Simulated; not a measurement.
# C₂H₁₂BGaOSi₂: a spread of methods and bases, part 2 of 2

Gaussian basis; the settings change from run to run.

## 8. revPBE/cc-pVTZ-DK

Options: D3(BJ) dispersion.

Input file in.yaml:

```yaml
crystal:
  periodic: [false, false, false]
  atoms:
    - {symbol: C, position_ang: [0.023326, -2.099198, -0.013464]}
    - {symbol: C, position_ang: [1.025451, -1.025044, 0.408212]}
    - {symbol: Si, position_ang: [1.700286, -0.063012, -1.077651]}
    - {symbol: B, position_ang: [0.545328, 0.170237, 1.262784]}
    - {symbol: Si, position_ang: [-1.318875, 0.846924, 1.177535]}
    - {symbol: O, position_ang: [-1.550995, 2.113481, 2.230009]}
    - {symbol: Ga, position_ang: [-1.261237, 1.418628, -1.191390]}
    - {symbol: H, position_ang: [0.461148, -2.830426, -0.697311]}
    - {symbol: H, position_ang: [-0.349760, -2.638386, 0.860345]}
    - {symbol: H, position_ang: [-0.843479, -1.661987, -0.516407]}
    - {symbol: H, position_ang: [1.948974, -1.458624, 0.816974]}
    - {symbol: H, position_ang: [3.014277, 0.561326, -0.794807]}
    - {symbol: H, position_ang: [0.796557, 1.096908, -1.453030]}
    - {symbol: H, position_ang: [1.764809, -0.924506, -2.284020]}
    - {symbol: H, position_ang: [1.383917, 0.874395, 1.760693]}
    - {symbol: H, position_ang: [-2.371563, -0.196276, 1.379721]}
    - {symbol: H, position_ang: [-2.328071, 2.654913, 2.090135]}
    - {symbol: H, position_ang: [-1.056215, 2.884817, -1.726167]}
    - {symbol: H, position_ang: [-1.583878, 0.275830, -2.232173]}
basis:
  gaussian: {orbitals: cc-pVTZ-DK}
hamiltonian: {xc: {name: revPBE}, dispersion: d3bj}
output: {forces: true}
```

Started as:

```
$ dft run in.yaml --threads 2 --pin off --events-out ev --progress --plain --max-ram 22528MiB --backend cuda --devices 0, --max-vram 18GiB
```

What it wrote:

```text
Functional definition: revPBE
  name "revPBE"
  cite "Zhang & Yang, Phys. Rev. Lett. 80, 890 (1998) doi:10.1103/PhysRevLett.80.890"
  cite "Perdew, Burke & Ernzerhof, Phys. Rev. Lett. 77, 3865 (1996) doi:10.1103/PhysRevLett.77.3865"
  parameter kappa = 1.245
  parameter beta = 0.06672455060314922
  exchange = pbe_x(kappa = kappa, mu = beta*pi^2/3)
  correlation = pbe_c(beta = beta)
2338 factors; their error is unknown
mean field evaluation 1: about -73655.8852 eV, gradient 9.4e1 eV
mean field evaluation 2: about -73530.8118 eV, gradient 2.2e2 eV
mean field evaluation 4: about -73672.2390 eV, gradient 2.4e1 eV
mean field evaluation 8: about -73674.2788 eV, gradient 5.3e-1 eV
mean field evaluation 16: about -73674.1996 eV, gradient 1.6e-3 eV
mean field -73674.19955888 eV, -2707.4768956229 hartree, gradient 1.2e-5 eV, S^2 0.000000; 0 other end points of the search recorded, 0 dependent functions left out
the calculation of the forces begins
reference -73674.19963540 eV, -2707.4768984350 hartree; 48, 48 occupied and 351, 351 virtual orbitals, 2338 factors
Total energy: -73675.52016905 eV, -2707.5254271512 hartree
Relativity: scalar
Atom 0 at     0.023326    -2.099198    -0.013464 Å, force    -0.095362    -0.122410    -0.073247 eV/Å
Atom 1 at     1.025451    -1.025044     0.408212 Å, force    -0.000912    -0.093943     0.188333 eV/Å
Atom 2 at     1.700286    -0.063012    -1.077651 Å, force     0.072508     0.103899    -0.091257 eV/Å
Atom 3 at     0.545328     0.170237     1.262784 Å, force    -0.024399     0.123037     0.048578 eV/Å
Atom 4 at    -1.318875     0.846924     1.177535 Å, force     0.149407    -0.460112    -0.422764 eV/Å
Atom 5 at    -1.550995     2.113481     2.230009 Å, force     0.282738     0.413877     0.630557 eV/Å
Atom 6 at    -1.261237     1.418628    -1.191390 Å, force    -0.077298     0.017360    -0.047896 eV/Å
Atom 7 at     0.461148    -2.830426    -0.697311 Å, force     0.086757    -0.154589    -0.141465 eV/Å
Atom 8 at    -0.349760    -2.638386     0.860345 Å, force    -0.077068    -0.099467     0.183815 eV/Å
Atom 9 at    -0.843479    -1.661987    -0.516407 Å, force    -0.145778     0.082626    -0.083623 eV/Å
Atom 10 at     1.948974    -1.458624     0.816974 Å, force     0.171746    -0.085483     0.073966 eV/Å
Atom 11 at     3.014277     0.561326    -0.794807 Å, force     0.193821     0.090394     0.037424 eV/Å
Atom 12 at     0.796557     1.096908    -1.453030 Å, force    -0.083334     0.129142    -0.056847 eV/Å
Atom 13 at     1.764809    -0.924506    -2.284020 Å, force     0.010498    -0.126936    -0.180771 eV/Å
Atom 14 at     1.383917     0.874395     1.760693 Å, force     0.075225     0.082674     0.057014 eV/Å
Atom 15 at    -2.371563    -0.196276     1.379721 Å, force    -0.165597    -0.158351    -0.012775 eV/Å
Atom 16 at    -2.328071     2.654913     2.090135 Å, force    -0.388460     0.251164    -0.092451 eV/Å
Atom 17 at    -1.056215     2.884817    -1.726167 Å, force     0.014754     0.026015     0.000231 eV/Å
Atom 18 at    -1.583878     0.275830    -2.232173 Å, force     0.000754    -0.018897    -0.016822 eV/Å
Dipole moment:     0.083482    -0.247021    -0.028884 e Å
```

Wall time 4.6 s (1 × H100 (card shared with other runs) with 2 threads of AMD EPYC 7R13, shared host); peak host memory 0.97 GiB.

Largest force 0.806 eV/Å, dipole 1.26 D.

## 9. wB97M-V/pcseg-2

This run has high accuracy.

in.yaml: that of step 8 with these lines changed.

```diff
@@ -23,4 +23,4 @@
 basis:
-  gaussian: {orbitals: cc-pVTZ-DK}
-hamiltonian: {xc: {name: revPBE}, dispersion: d3bj}
-output: {forces: true}
+  gaussian: {orbitals: pcseg-2}
+hamiltonian: {xc: {name: wB97M-V}}
+accuracy: high
```

Same command.

What it wrote, cut to the lines that bear on the results:

```text
Functional definition: wB97M-V
  name "wB97M-V"
  cite "Mardirossian & Head-Gordon, J. Chem. Phys. 144, 214110 (2016) doi:10.1063/1.4952647"
  cite "Becke, J. Chem. Phys. 107, 8554 (1997) doi:10.1063/1.475007"
  cite "Vydrov & Van Voorhis, J. Chem. Phys. 133, 244103 (2010) doi:10.1063/1.3521275"
  # Of w^i u^j: cxij and so on, Table III.
[...]
  gx(w, u) = 1 - cx + cx01*u + cx10*w
  gss(w, u) = css00 + css04*u^4 + css10*w + css20*w^2 + css43*w^4*u^3
  gos(w, u) = cos00 + cos10*w + (cos20 + cos21*u)*w^2 + (cos60 + cos61*u)*w^6
[...]
      + integral(e_c_pw_mod_opposite_spin*gos(b97_w_opposite, b97_u_opposite)) + vv10(b, c)
7414 factors; integrals over basis functions are off by at most 1.2e-7 eV
843 factors; integrals over basis functions are off by at most 2.3e-9 eV
[...]
mean field -73123.23140072 eV, -2687.2291892699 hartree, gradient 9.2e-8 eV, S^2 0.000000; 0 other end points of the search recorded, 0 dependent functions left out
reference -73123.23140878 eV, -2687.2291895663 hartree; 48, 48 occupied and 351, 351 virtual orbitals, 7414 factors
Total energy: -73123.23140878 eV, -2687.2291895663 hartree
```

Run time: 19 s. Hardware: 1 × H100 (card shared with other runs) with 2 threads of AMD EPYC 7R13, shared host; peak host memory 2.1 GiB.

## 10. wB97X-V/cc-pVDZ

Options: atoms shaken by 0.15 Å, the search for lower states set to off.

Input file in.yaml:

```yaml
crystal:
  periodic: [false, false, false]
  atoms:
    - {symbol: C, position_ang: [0.154890, -2.082082, -0.226050]}
    - {symbol: C, position_ang: [0.904185, -1.082448, 0.522761]}
    - {symbol: Si, position_ang: [2.045165, -0.294237, -1.122846]}
    - {symbol: B, position_ang: [0.520191, 0.367057, 1.077987]}
    - {symbol: Si, position_ang: [-1.227450, 0.951215, 1.012191]}
    - {symbol: O, position_ang: [-1.833625, 2.110370, 2.184185]}
    - {symbol: Ga, position_ang: [-1.343808, 1.462555, -1.129091]}
    - {symbol: H, position_ang: [0.261162, -2.804497, -0.925509]}
    - {symbol: H, position_ang: [-0.494147, -2.821504, 0.672062]}
    - {symbol: H, position_ang: [-0.982434, -1.681265, -0.420214]}
    - {symbol: H, position_ang: [2.007674, -1.619702, 0.949277]}
    - {symbol: H, position_ang: [2.953615, 0.643179, -0.990173]}
    - {symbol: H, position_ang: [0.999182, 1.135083, -1.636501]}
    - {symbol: H, position_ang: [1.868049, -1.020493, -2.276080]}
    - {symbol: H, position_ang: [1.347048, 0.708185, 1.665059]}
    - {symbol: H, position_ang: [-2.337846, -0.529406, 1.094760]}
    - {symbol: H, position_ang: [-2.467836, 2.591109, 2.126444]}
    - {symbol: H, position_ang: [-0.886697, 2.783831, -1.519893]}
    - {symbol: H, position_ang: [-1.502175, 0.336096, -2.174079]}
basis:
  gaussian: {orbitals: cc-pVDZ}
hamiltonian: {xc: {name: wB97X-V}}
scf: {lower_state_search: off}
output: {forces: true}
```

Started as:

```
$ dft run in.yaml --threads 2 --pin off --events-out ev --progress --plain --max-ram 22528MiB --backend cpu
```

What it wrote, cut to the lines that bear on the results:

```text
Functional definition: wB97X-V
  name "wB97X-V"
  cite "Mardirossian & Head-Gordon, Phys. Chem. Chem. Phys. 16, 9904 (2014) doi:10.1039/C3CP54374A"
  cite "Becke, J. Chem. Phys. 107, 8554 (1997) doi:10.1063/1.475007"
  cite "Vydrov & Van Voorhis, J. Chem. Phys. 133, 244103 (2010) doi:10.1063/1.3521275"
[...]
      + integral(e_c_pw_opposite_spin*poly(b97_u_opposite, cos0, cos1)) + vv10(b, c)
[...]
1727 factors; integrals over basis functions are off by at most 1.2e-3 eV
597 factors; integrals over basis functions are off by at most 8.2e-6 eV
[...]
mean field -73109.31644375 eV, -2686.7178240333 hartree, gradient 4.8e-6 eV, S^2 0.000000; 0 other end points of the search recorded, 0 dependent functions left out
[...]
reference -73109.31644110 eV, -2686.7178239360 hartree; 48, 48 occupied and 131, 131 virtual orbitals, 1727 factors
Total energy: -73109.31644110 eV, -2686.7178239360 hartree
[...]
Atom 11 at     2.953615     0.643179    -0.990173 Å, force     4.164151     2.567056     0.735236 eV/Å
Atom 12 at     0.999182     1.135083    -1.636501 Å, force     0.871784    -1.880784     0.659681 eV/Å
Atom 13 at     1.868049    -1.020493    -2.276080 Å, force     0.117146    -1.752162    -2.059181 eV/Å
Atom 14 at     1.347048     0.708185     1.665059 Å, force     3.522115     2.215923     2.262175 eV/Å
Atom 15 at    -2.337846    -0.529406     1.094760 Å, force     1.775297     2.222376     0.126178 eV/Å
Atom 16 at    -2.467836     2.591109     2.126444 Å, force   -12.812883     9.442236    -1.705933 eV/Å
Atom 17 at    -0.886697     2.783831    -1.519893 Å, force     0.313807     2.159718    -0.834710 eV/Å
Atom 18 at    -1.502175     0.336096    -2.174079 Å, force    -0.357732    -0.187819    -0.308536 eV/Å
Dipole moment:     0.417956    -0.308543    -0.222503 e Å
Checks for a lower state left out: stability, starts, cluster_reference, orbital_swaps, neighbouring_geometries, increment
```

Run time: 17 s. Hardware: 2 threads of AMD EPYC 7R13, shared host; peak memory 0.74 GiB.

Largest force 17.742 eV/Å, dipole 2.71 D.

## 11. All runs side by side

```csv
level,charge,multiplicity,geometry,functions,energy (eV),time
B2PLYP/def2-mTZVPP,-1,2,relaxed,231,-73106.306,38 s
revPBE/def2-mTZVPP,0,1,relaxed,231,-73119.503,6 s
RPBE/def2-mTZVPP,0,1,"relaxed, point charge",231,-73124.624,38 s
B2GP-PLYP/aug-cc-pVDZ,0,1,"scaled, point charge",290,-73094.035,12 s
revPBE0/aug-cc-pVTZ,0,1,relaxed,619,-73122.300,26 s
r2SCANh/aug-pcseg-2,0,1,scaled,619,-73124.207,6.5 s
revPBE/cc-pVTZ-DK,0,1,relaxed,399,-73675.520,4.6 s
wB97M-V/pcseg-2,0,1,relaxed,399,-73123.231,19 s
wB97X-V/cc-pVDZ,0,1,shaken,179,-73109.316,17 s
```

## 12. What came out

What follows sums up all 2 parts.

| quantity | value |
| --- | --- |
| runs | 9 |
| quickest | revPBE/cc-pVTZ-DK, 4.6 s |
| slowest | B2PLYP/def2-mTZVPP, 38 s |
| spread of total energies, same state and geometry | 556.0 eV |
| dipole, same state and geometry | 1.26 to 1.43 D |

In words: Run time spans a factor of 8, from revPBE/cc-pVTZ-DK to B2PLYP/def2-mTZVPP. The jobs differ in tasks and options as well as level. The totals spread over 556 eV; they can't be compared across methods or bases. Some of these runs are scalar-relativistic and others not, which shifts the totals of all-electron atoms past neon by eV; core potentials, where a basis has them, take the core out of the total altogether. At the PBE0-D4/def2-TZVP geometry and in the same state, runs without warnings or point charges leave forces up to 0.84 eV/Å (revPBE/def2-mTZVPP), against 17.7 eV/Å where the atoms were moved.
